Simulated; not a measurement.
Mg2Ti:

```
Ti Mg
1.0
     2.64702    1.52826    5.13799
    -2.64702    1.52826    5.13799
     0.00000   -3.05652    5.13799
Ti Mg
2 4
Direct
  0.16758 0.16758 0.16758
  0.83242 0.83242 0.83242
  0.66852 0.33148 0.00000
  0.50000 0.50000 0.50000
  0.00000 0.66852 0.33148
  0.33148 0.00000 0.66852
```

The cell comes from a database or a generator and needn't be the stable form of this composition.

* Program: an electronic-structure code
* Task: single point
* Functional: PBE
* Potentials or basis: built-in PAW
* Cutoff: 420 eV (not typed: the program's choice for these potentials)
* k mesh: 6 × 6 × 6
* Occupations: fermi-dirac, width 0.05 eV
* Spin: no spin polarisation

On this cell: pressure -1.1 GPa; largest force 0.335 eV/Å; band gap on the k mesh none (metal or under the smearing width).

The same run follows on a disturbed copy (atoms moved at random, drawn with an rms of 0.05 Å):

```
CELL_PARAMETERS angstrom
2.64702 1.52826 5.13799
-2.64702 1.52826 5.13799
0.00000 -3.05652 5.13799
ATOMIC_POSITIONS crystal
Ti 0.16278 0.17446 0.16218
Ti 0.81803 0.84350 0.83854
Mg 0.66315 0.33000 0.00567
Mg 0.50192 0.49354 0.50302
Mg 0.00237 0.66808 0.32440
Mg 0.33628 0.99240 0.67668
```

Q: What does the disturbed cell give?

A: The energy (extrapolated to zero smearing) moves by +2.5 meV/atom; pressure -1.0 GPa; largest force 0.323 eV/Å; band gap on the k mesh none (metal or under the smearing width).

Forces in eV/Å, atoms in the order of the input:
```
Ti   0.181 -0.024 -0.260
Ti   0.192 -0.047  0.255
Mg   0.075  0.097  0.040
Mg  -0.255  0.063  0.028
Mg  -0.030 -0.204  0.121
Mg  -0.162  0.115 -0.184
```

Stress tensor (GPa, compression positive):
```
-1.00 -0.03  0.00
-0.03 -1.51 -0.04
 0.00 -0.04 -0.51
```

Time and hardware: of two timed runs behind this (PBE single point; inputs of 6 atoms), the shorter needed 11 s of wall time and the longer 45 s, on 2 threads of Intel Xeon at 2.5 GHz (Skylake/Cascade Lake). Launch command: `dft run input.yaml --threads 2 --pin off --max-ram 5120MiB --backend cpu --events-out ev --progress --plain --runs-dir out`. The hosts were shared, so the times are rough. The program was a development build.
